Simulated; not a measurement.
# AlGaAs2: a line through an energy map

One line of a two-coordinate grid on AlGaAs2 (R3m, No. 160; 8 atoms in the cell): shift of As5 along [0 0 1] is varied, at shift of As5 along [1 2 0] = −0.52 Å.

Method: DFT PBE, scalar-relativistic, plane waves, PAW.

2 further runs of the same task are left out: 1 that didn't finish, 1 set aside as unsound or not needed. Runs told in other sessions of the task aren't counted.

### 1 Starting point

The structure is trigonal, space group R3m (No. 160). Conventional cell: a = 4.057 Å, b = 4.057 Å, c = 19.870 Å, α = 90.00°, β = 90.00°, γ = 120.00°. Al (site symmetry 3m) has 4 As at 2.48 Å in its first shell of neighbours. Ga (site symmetry 3m) is surrounded by 4 As at 2.49 Å. As (site symmetry 3m) has 1 Al at 2.48 Å and 3 Ga at 2.49 Å in its first shell of neighbours. Around As (site symmetry 3m) lie 3 Al at 2.48 Å and 1 Ga at 2.49 Å.

Structure file:

```cif
data_structure
_symmetry_space_group_name_H-M 'R3m:H'
_symmetry_Int_Tables_number 160
_cell_length_a 4.0573
_cell_length_b 4.0573
_cell_length_c 19.8702
_cell_angle_alpha 90.000
_cell_angle_beta 90.000
_cell_angle_gamma 120.000
_cell_volume 283.28
loop_
_atom_site_label
_atom_site_type_symbol
_atom_site_symmetry_multiplicity
_atom_site_Wyckoff_symbol
_atom_site_fract_x
_atom_site_fract_y
_atom_site_fract_z
_atom_site_occupancy
Al1 Al 3 a 0.00000 0.00000 0.00027 1
Ga1 Ga 3 a 0.33333 0.66667 0.16650 1
As1 As 3 a 0.66667 0.33333 0.20870 1
As2 As 3 a 0.33333 0.66667 0.04119 1
```

It goes back to an entry of the Materials Project, which need not be the stable form.

This cell was relaxed beforehand with the same method: volume 23.61 Å³/atom, gap on the mesh 0.69 eV.

### 2 What is varied

Atoms count from 1 in the order of the input.

One atom moved over a plane, all else fixed.

- shift of As5 along [1 2 0]: 5 values from −1.04 to 1.04 Å
- shift of As5 along [0 0 1]: 5 values from −1.04 to 1.04 Å

Nothing else is relaxed (all other atoms fixed). Energies count from the relaxed crystal. Points are written as (first, second).

### 3 Point (−0.52 Å, −1.04 Å)

The input, input.yaml:

```yaml
crystal:
  lattice:
    - [2.028655882, -3.5137350587, 0.0]
    - [-2.028655882, -1.1712450196, -6.6234030866]
    - [6.0859676461, 3.5137350587, 0.0]
  atoms:
    - { symbol: Al, position: [0.0, 0.0008108491, 0.000270283] }
    - { symbol: Al, position: [0.5, 0.0008108491, 0.500270283] }
    - { symbol: Ga, position: [0.0, 0.4995123827, 0.4998374609] }
    - { symbol: Ga, position: [0.5, 0.4995123827, 0.9998374609] }
    - { symbol: As, position: [0.0, 0.469082034, 0.7490320104] }
    - { symbol: As, position: [0.5, 0.6261010145, 0.3753670048] }
    - { symbol: As, position: [0.0, 0.1235727537, 0.3745242512] }
    - { symbol: As, position: [0.5, 0.1235727537, 0.8745242512] }
basis:
  ecutwfc: 420
kpoints:
  mp_grid: { grid: [8, 4, 4] }
hamiltonian:
  xc: pbe
  pseudopotentials: { kind: paw, paw: { folder: soft_1 } }
scf:
  occupations: { method: gaussian, width: 0.05 }
output:
  forces: true
  stress: true
  eigenvalues: true
```

The run is started by

```bash
$ dft run input.yaml --threads 2 --pin off --max-ram 4096MiB --backend cpu --events-out ev --progress --plain --runs-dir out
```

The program printed, cut to the lines that bear on the results:

```text
Warning: RAYON_NUM_THREADS=2 ignored (pool sized by the plan → 2); use --threads N
[...]
Pseudopotentials: kind: paw
Pseudopotential: Al, paw, valence charge 3, recommended cutoff 420 eV (normal), <dir>
Pseudopotential: Ga, paw, valence charge 13, recommended cutoff 420 eV (normal), <dir>
Pseudopotential: As, paw, valence charge 15, recommended cutoff 420 eV (normal), <dir>
Functional definition: PBE
[...]
Crystal: 8 atoms, lattice volume = 188.851 Å³
Basis set: ecut = 420 eV, 3699 PW (Γ), exchange–correlation on 60×96×96 points (8 copies of the dense FFT grid, shifted against one another)
Bands: 56, of which v1, the nominal top of the filled ones, is band 46 counted from 1 (45 counted from 0)
Symmetry: 2 space group operations
Space group: Pm (ITA 6), of the structure as read, at distance tolerance 5.7e-5 Å
k-points: 50 of 128 (time reversal used)
[...]
SCF iter   1: F=—  HF=-28064.101194 eV  |F-HF|=—  |Δ(HF+E_count)|=         —  Δρ=3.99e-2  dr2=2.69e0  ethr=3.10e-3  ⟨swp⟩=6.4  Hψ=11129  notcnv=0  defer=9
[...]
SCF iter  13: F=-28063.573271 eV  HF=-28063.573271 eV  |F-HF|=2.67e-8  |Δ(HF+E_count)|=   7.62e-8  Δρ=3.58e-6  dr2=7.31e-8  ethr=1.09e-10  ⟨swp⟩=11.9  Hψ=14891  notcnv=0
[...]
SCF converged after 13 iterations
Free energy (F): -28063.573271 eV
[...]
E sigma→0 (E₀):  -28063.572801 eV
Entropy (-TS):   -0.000941 eV (-0.118 meV/atom)
Fermi energy:    7.077201 eV
[...]
--- Forces (eV/Å), atoms counted from 1 ---
  atom   1  Al    -0.04008820    -0.02314493     0.51198089
  atom   2  Al     0.03577512     0.02065478    -0.05615481
  atom   3  Ga   -12.95276549    -7.47828264    -2.09097414
  atom   4  Ga    -0.92869360    -0.53618150    -0.06287551
  atom   5  As    14.78834914     8.53805736    -0.03051052
  atom   6  As    -0.50530714    -0.29173921    -0.16508100
  atom   7  As    -0.67024358    -0.38696531     1.07001377
  atom   8  As     0.27297418     0.15760172     0.82359631
[...]
--- Stress (GPa, compression-positive) ---
       17.710411      10.293563       2.440726
       10.293563       5.824429       1.409154
        2.440726       1.409154       1.590750
  P = ⅓ Tr σ = 8.3752 GPa (83.752 kbar)
--- Band table (eV; the first three rows and the last of 50) ---
[...]
```

Run time: 70 s. Hardware: 2 threads of Arm Neoverse N1, shared host; peak memory 0.65 GiB.

On the map this point reads 5.4 eV.

### 4 The run at (−0.52 Å, −0.52 Å)

input.yaml, as its differences from that of step 3:

```diff
@@ -10,3 +10,3 @@
     - { symbol: Ga, position: [0.5, 0.4995123827, 0.9998374609] }
-    - { symbol: As, position: [0.0, 0.469082034, 0.7490320104] }
+    - { symbol: As, position: [0.0, 0.5475915243, 0.7752018405] }
     - { symbol: As, position: [0.5, 0.6261010145, 0.3753670048] }
@@ -27 +27,5 @@
   eigenvalues: true
+  write_density: true
+  write_potential: true
+  elf: true
+  volumetric_format: npy
```

The run is started by

```bash
$ dft run input.yaml --threads 2 --pin off --max-ram 4096MiB --backend cpu --events-out ev --progress --plain --runs-dir out
```

The program printed:

```text
Warning: RAYON_NUM_THREADS=2 ignored (pool sized by the plan → 2); use --threads N
Engine: dft, aarch64-unknown-linux-gnu
[... 5 set-up lines as earlier in the session ...]
  parameter kappa = 0.804
  parameter beta = 0.06672455060314922
  exchange = pbe_x(kappa = kappa, mu = beta*pi^2/3)
  correlation = pbe_c(beta = beta)
Crystal: 8 atoms, lattice volume = 188.851 Å³
Basis set: ecut = 420 eV, 3699 PW (Γ), exchange–correlation on 60×96×96 points (8 copies of the dense FFT grid, shifted against one another)
Bands: 56, of which v1, the nominal top of the filled ones, is band 46 counted from 1 (45 counted from 0)
[... 2 set-up lines as earlier in the session ...]
k-points: 50 of 128 (time reversal used)
Non-local potential: Al, projectors of the file, l = 0: 2, l = 1: 2, l = 2: 1
Non-local potential: Ga, projectors of the file, l = 0: 2, l = 1: 2, l = 2: 3, l = 3: 1
Non-local potential: As, projectors of the file, l = 0: 2, l = 1: 2, l = 2: 3, l = 3: 1
PAW form: soft (Blöchl's): semilocal exchange-correlation on the pseudo side does not see the compensation charge
PAW one-centre angular grid: Al, 110 points (default); XC on 64 Gauss nodes
PAW one-centre angular grid: Ga, 590 points (default); XC on 64 Gauss nodes
PAW one-centre angular grid: As, 590 points (default); XC on 64 Gauss nodes
Initial density: superposition of atomic densities (chi_scale 0.1, normalization cell, long waves kept (reshape's long-wave potential 0.04 eV rms))
Initial wavefunctions: pseudopotential atomic-orbital guess
Functional: x = pbe(κ = 0.804, μ = 0.2195149727645171), c = pbe(β = 0.06672455060314922)
SCF iter   1: F=—  HF=-28065.314477 eV  |F-HF|=—  |Δ(HF+E_count)|=         —  Δρ=4.05e-2  dr2=2.67e0  ethr=3.10e-3  ⟨swp⟩=6.5  Hψ=10972  notcnv=0  defer=8
preconditioner: auto → Resta (q_TF=auto, 2.420 Å⁻¹)  ε∞=3.3  [insulator: Δε(μ)=0.347 eV  Ē_g=12.772 eV  σ=0.050 eV  W_gap=1.00  n_scr=48 (ndim 8)  ℏωp=19.5 eV  f_vac=0.000  D(μ)=0.00/eV (n_scr^D=0)  ε∞_Penn≈3.3]
SCF iter   2: F=—  HF=-28064.929200 eV  |F-HF|=—  |Δ(HF+E_count)|=   3.85e-1  Δρ=2.15e-2  dr2=7.22e-1  ethr=2.90e-3  ⟨swp⟩=2.1  Hψ=3554  notcnv=0  defer=203
SCF iter   3: F=—  HF=-28064.827413 eV  |F-HF|=—  |Δ(HF+E_count)|=   1.02e-1  Δρ=5.21e-3  dr2=7.87e-2  ethr=7.85e-4  ⟨swp⟩=2.0  Hψ=5194  notcnv=0  defer=203
SCF iter   4: F=—  HF=-28064.803448 eV  |F-HF|=—  |Δ(HF+E_count)|=   2.40e-2  Δρ=2.10e-3  dr2=7.34e-3  ethr=8.55e-5  ⟨swp⟩=2.9  Hψ=5182  notcnv=0  defer=203
SCF iter   5: F=—  HF=-28064.806206 eV  |F-HF|=—  |Δ(HF+E_count)|=   2.76e-3  Δρ=7.40e-4  dr2=1.26e-3  ethr=7.98e-6  ⟨swp⟩=2.0  Hψ=3918  notcnv=0  defer=203
SCF iter   6: F=—  HF=-28064.807061 eV  |F-HF|=—  |Δ(HF+E_count)|=   8.54e-4  Δρ=2.94e-4  dr2=1.91e-4  ethr=1.37e-6  ⟨swp⟩=2.0  Hψ=4897  notcnv=0  defer=203
SCF iter   7: F=—  HF=-28064.807230 eV  |F-HF|=—  |Δ(HF+E_count)|=   1.69e-4  Δρ=1.02e-4  dr2=2.10e-5  ethr=2.08e-7  ⟨swp⟩=2.0  Hψ=4898  notcnv=0  defer=203
SCF iter   8: F=—  HF=-28064.807245 eV  |F-HF|=—  |Δ(HF+E_count)|=   1.45e-5  Δρ=3.94e-5  dr2=2.49e-6  ethr=2.29e-8  ⟨swp⟩=2.0  Hψ=5101  notcnv=0  defer=203
SCF iter   9: F=—  HF=-28064.807247 eV  |F-HF|=—  |Δ(HF+E_count)|=   2.36e-6  Δρ=1.57e-5  dr2=4.21e-7  ethr=2.70e-9  ⟨swp⟩=2.0  Hψ=4848  notcnv=0  defer=203
SCF iter  10: F=-28064.807247 eV  HF=-28064.807247 eV  |F-HF|=4.55e-8  |Δ(HF+E_count)|=   9.24e-8  Δρ=4.06e-6  dr2=3.93e-8  ethr=1.09e-10  ⟨swp⟩=16.1  Hψ=26618  notcnv=0
SCF 1 converged in 10 iterations: F = -28064.807247 eV  dr2 = 3.93e-8
  Residual-converged pass: ⟨swp⟩=1.0  Hψ=3001  notcnv=0  max |occ|·‖R‖ = 7.0e-9 eV (tolerance 1.0e-8 eV)  dr2=3.93e-8  dr2_onsite=2.15e-8  max |Δocc| = 6.9e-14
SCF converged after 10 iterations
Free energy (F): -28064.807247 eV
Harris-Foulkes:  -28064.807247 eV  (|F-HF|=4.55e-8)
Internal energy: -28064.807241 eV  (E = F + TS)
E sigma→0 (E₀):  -28064.807244 eV
Entropy (-TS):   -0.000006 eV (-0.001 meV/atom)
Fermi energy:    6.951162 eV
--- Per-component energies (eV) ---
  E_band       = -1248.210130
  E_kinetic    = 661.148057
  E_local      = -13503.618794  (includes V_loc(G=0)·N_el)
  E_nonlocal   = -1740.429725
  E_hartree    = 7532.655775
  E_xc         = -484.554100
  E_vxc        = -466.227915  (∫ρ·V_xc dr)
  E_paw        = -12972.412776  (= ΣΔE_a)
  E_vpaw       = -1264.383297  (= ΣTr[D̂ρ^β])
  E_aug_tail   = -0.000475  (compensation charges beyond the density's cutoff)
  E_ewald      = -7557.595204
  E_smearing   = -0.000006  (= −TS)
  E_closure    = 0.000000  (closes the sum)
  Σ components = -28064.807247   (vs F -28064.807247, Δ=0.00e0)
--- Forces (eV/Å), atoms counted from 1 ---
  atom   1  Al    -0.25528427    -0.14738844     0.94274332
  atom   2  Al    -0.00035385    -0.00020430    -0.11346550
  atom   3  Ga   -11.95429485    -6.90181535     2.45127558
  atom   4  Ga    -1.03888145    -0.59979849     0.20304211
  atom   5  As    14.06887966     8.12267146    -4.39763665
  atom   6  As    -0.58683845    -0.33881134    -0.09441874
  atom   7  As    -0.43850862    -0.25317307     0.69097886
  atom   8  As     0.20522647     0.11848756     0.31749164
  max |Σ_I F_I| component: 5.54e-5 eV/Å
--- Stress (GPa, compression-positive) ---
       14.777660       8.803062      -2.886868
        8.803062       4.612760      -1.666734
       -2.886862      -1.666731       0.241702
  P = ⅓ Tr σ = 6.5440 GPa (65.440 kbar)
--- Band table (eV; the first three rows and the last of 50) ---
  k-point 0: bands = ["-28.5879", "-28.5630", "-28.5548", "-28.5351", "-28.5066", "-28.5040", "-28.4720", "-28.4510", "-28.3390", "-28.3384", "-28.1685", "-28.1638", "-28.1526", "-28.1433", "-28.1386", "-28.1079", "-28.0986", "-28.0979", "-28.0845", "-28.0839", "-9.3470", "-8.7948", "-8.7827", "-8.6029", "-8.5532", "-8.1205", "-8.0842", "-8.0684", "-8.0435", "-8.0304", "-5.8538", "-4.2085", "-3.8350", "-3.6993", "-0.1978", "0.7836", "1.2656", "4.0377", "4.4416", "4.9846", "5.3195", "5.3554", "5.8146", "6.1225", "6.5898", "6.8271", "7.3082", "8.1106", "8.2236", "8.3230", "8.6196", "10.0272", "10.2347", "10.7788", "10.8501", "11.0658"]
  k-point 1: bands = ["-28.5878", "-28.5630", "-28.5548", "-28.5351", "-28.5066", "-28.5040", "-28.4720", "-28.4510", "-28.3390", "-28.3384", "-28.1685", "-28.1638", "-28.1526", "-28.1433", "-28.1386", "-28.1079", "-28.0986", "-28.0979", "-28.0845", "-28.0839", "-9.3464", "-8.7946", "-8.7825", "-8.6028", "-8.5532", "-8.1205", "-8.0838", "-8.0686", "-8.0437", "-8.0305", "-5.7509", "-4.3543", "-3.9959", "-3.6967", "0.2127", "1.0744", "1.6540", "3.7185", "4.0414", "4.1674", "4.7873", "5.3211", "5.5443", "5.6820", "6.5753", "6.8372", "7.8739", "8.3853", "8.6310", "8.9725", "9.4819", "10.5066", "10.5639", "10.7041", "11.1261", "11.3512"]
  k-point 2: bands = ["-28.5878", "-28.5630", "-28.5548", "-28.5351", "-28.5066", "-28.5039", "-28.4720", "-28.4510", "-28.3390", "-28.3384", "-28.1685", "-28.1638", "-28.1526", "-28.1433", "-28.1386", "-28.1079", "-28.0986", "-28.0979", "-28.0845", "-28.0839", "-9.3459", "-8.7943", "-8.7823", "-8.6026", "-8.5532", "-8.1206", "-8.0835", "-8.0688", "-8.0439", "-8.0306", "-5.6098", "-4.6256", "-3.9106", "-3.8326", "0.6377", "1.5695", "2.6189", "2.7465", "3.2760", "3.5830", "4.3615", "5.1026", "5.6283", "5.7212", "6.3129", "6.7752", "8.1145", "8.8347", "8.9989", "9.2217", "10.5344", "10.7463", "10.9998", "11.2622", "11.4107", "11.8080"]
  k-point 49: bands = ["-28.5876", "-28.5626", "-28.5550", "-28.5351", "-28.5059", "-28.5042", "-28.4722", "-28.4509", "-28.3386", "-28.3382", "-28.1683", "-28.1637", "-28.1529", "-28.1436", "-28.1377", "-28.1075", "-28.0984", "-28.0982", "-28.0842", "-28.0837", "-9.3383", "-8.8250", "-8.7770", "-8.5774", "-8.5701", "-8.1025", "-8.0924", "-8.0708", "-8.0540", "-8.0282", "-4.6984", "-4.1356", "-3.5338", "-3.4491", "0.3231", "0.4969", "0.8910", "1.1466", "3.8389", "4.0661", "4.2137", "4.2856", "5.2362", "5.4668", "5.7719", "6.5892", "7.0561", "7.8265", "8.1198", "8.2506", "8.4627", "8.7713", "10.3214", "10.7386", "11.3054", "11.9118"]
```

Run time: 86 s. Hardware: 2 threads of Arm Neoverse N1, shared host; peak memory 0.65 GiB.

Density in a lattice plane of the grid's cell (edges 7.03 and 7.03 Å, at 0.000 of the third edge), which holds Al and Ga and As.

Ten even steps from ' ' (0.01 e/Å³) to '@' (50.78 e/Å³):
```
                                                
                                                
                            ..                  
                        ..++==..                
                        --**--                  
                        ....                    
                                                
                                                
                        ::::                    
                      ==@@==                    
        ..            ::::                      
    ::**--                                      
    ==**::                                      
    ..                                          
                                                
                                                
                                                
                                                
                                                
                                                
```
Columns run along the first of these edges and rows up along the second, over one cell in 24 and 20 even steps from the bottom left corner. Atoms in the plane (fractional): Al at (0.00, 0.00), Ga at (0.50, 0.50), As at (0.55, 0.78), As at (0.12, 0.37).

ELF in the same plane.

Ten even steps from '0' (0.01) to '9' (1.00):
```
002321000023555566678720
123310000246665667788731
332100001466532467877533
211000003665200367764322
000000014664101466642110
000000014665335665310000
000000012566666553100000
012232112444333332100000
245555433221001221000001
566656664210401221000013
665335674210002221000025
641004775221122210000135
530015775322222100000145
542356654222221000000245
677776531111000000000256
888875210000000000001367
998753100000000000001468
665431000000000000012467
000121000000001111134531
910221000001233334456612
```
Columns run along the first of these edges and rows up along the second, over one cell in 24 and 20 even steps from the bottom left corner. Atoms in the plane (fractional): Al at (0.00, 0.00), Ga at (0.50, 0.50), As at (0.55, 0.78), As at (0.12, 0.37).

Both are smooth fields of the valence electrons: close to the nuclei they are not physical.

The highest ELF values outside the cores: 0.93 on the Al–As line, 1.1 Å from Al; 0.79 on the As–Ga line, 1.1 Å from As; 0.69 in the shell around As, 1.0 Å from As.

On the map this point reads 4.2 eV.

(Part 1 of 2 ends here.)
